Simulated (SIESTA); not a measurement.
NiPt under changes of volume

One of the cells (13.423 Å³/atom); the others are scaled copies at fixed shape and fractional positions:

```
Pt Ni
1.0
     1.35360    0.78150    4.22965
    -1.35360    0.78150    4.22965
     0.00000   -1.56300    4.22965
Pt Ni
1 1
Direct
  0.50000 0.50000 0.50000
  0.00000 0.00000 0.00000
```

The cell comes from a database or a generator and needn't be the stable form of this composition.

* Program: SIESTA 5.4.2
* Functional: LDA
* Potentials or basis: PseudoDojo 0.4 standard (LDA files)
* Basis: DZP (energy shift 0.003 Ry; two zetas on semicore shells)
* Grid cutoff: 800 Ry
* Energy shift: 0.003 Ry
* k mesh: 8 × 8 × 8
* Occupations: fermi-dirac, width 0.05 eV
* Spin: collinear spin, ferromagnetic start
* Starting moments: [0.0, 1.0] μB

```tsv
volume (Å³/atom)	energy over the lowest point (meV/atom)	pressure (GPa)	moment (μB per cell)
12.617	1.49	3.9	1.08
12.886	0.00	-2.0	1.10
13.154	7.89	-7.3	1.12
13.423	24.03	-11.9	1.14
13.691	47.38	-15.9	1.15
13.960	77.03	-19.4	1.15
14.228	?	?	?
```

**Question.** What does the run at 14.228 Å³/atom give?

**Answer.** Energy over the lowest point 112.20 meV/atom; pressure -22.4 GPa; moment 1.16 μB per cell.

Worked out: A Birch-Murnaghan fit of order 3 (a polynomial in V^(-2/3)) to the other rows has its minimum at 12.79 Å³/atom with B0 = V·E''(V) = 280 GPa and B' = 5.3 at fixed shape and positions, which overstates the stiffness. It gives 112.09 meV/atom at 14.228 Å³/atom, against the run's 112.20, and -dE/dV = -22.4 GPa, against -22.4. A parabola through the other rows of the moment, of slope -0.00978 μB per Å³/atom there, extrapolates to 1.15 μB, against the run's 1.16.

Energies are extrapolated to zero smearing.

Caveats: short orbitals over semicore shells can move pressures by several GPa; the basis of atomic orbitals isn't converged, which shifts pressures, moduli and gaps.

Timing: 7 timed runs behind this (LDA single point; inputs of 2 atoms) took 2.5 to 3.1 min of wall time each (median 2.8 min), on one thread of Intel Xeon 6975P-C (Granite Rapids). Launch command of the longest: `siesta NiPt.fdf > NiPt.out 2>&1`. The hosts were shared with other jobs.
